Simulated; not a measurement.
The system is BiTe.

```
Bi Te
1.0
     0.00000    3.23500    3.23500
     3.23500    0.00000    3.23500
     3.23500    3.23500    0.00000
Bi Te
1 1
Direct
  0.00000 0.00000 0.00000
  0.50000 0.50000 0.50000
```

```yaml
Program: an electronic-structure code
Task: relaxation of cell and atoms
Functional: RPBE
Dispersion: D3(BJ)
Potentials_or_basis: built-in PAW
Cutoff: "420 eV (not typed: the program's choice for these potentials)"
k_mesh: 7 × 7 × 7
Occupations: fermi-dirac, width 0.05 eV
Spin: no spin polarisation
```

At the start: volume 33.86 Å³/atom.

**Question.** Where does the relaxation end?

**Answer.** It ends after 7 steps and the volume is 26.42 Å³/atom (-22.0 %); space group Fm-3m (No. 225, to 0.05 Å).

Step by step:
```tsv
step	energy change (eV)	largest force (eV/Å)	volume (Å³)
1	0.0000	0.0000	67.71
2	-0.6300	0.0000	58.28
3	-0.7090	0.0000	49.77
4	-0.7654	0.0000	53.47
5	-0.7677	0.0000	52.91
6	-0.7677	0.0000	52.84
7	-0.7652	0.0000	52.84
```

Final structure:
```yaml
crystal:
  lattice:
    - [0.00000, 2.97843, 2.97843]
    - [2.97843, 0.00000, 2.97843]
    - [2.97843, 2.97843, 0.00000]
  atoms:
    - { symbol: Bi, position: [0.00000, 0.00000, 0.00000] }
    - { symbol: Te, position: [0.50000, 0.50000, 0.50000] }
```

Caveat: the volume moved by over 15 %; the plane-wave basis is chosen anew once the cell has moved, so the energies of steps on either side of that aren't comparable; the volume moved by -22 % from the deposited cell, more than functionals usually miss; pairwise dispersion overbinds metals, which lowers pressure and volume; the PAW data sets come from PBE, with cores solved anew for the run's functional, which leaves a small shift of forces and pressure.

The RPBE+D3(BJ) cell relaxation behind this (2 atoms in its input) needed 5.6 s (wall time) on 2 threads of Arm Neoverse V2, with a peak memory of 0.35 GiB. Launch command: `dft run input.yaml --threads 2 --pin off --max-ram 5632MiB --backend cpu --events-out ev --progress --plain --runs-dir out`. The host was shared with other jobs. The program was a development build.
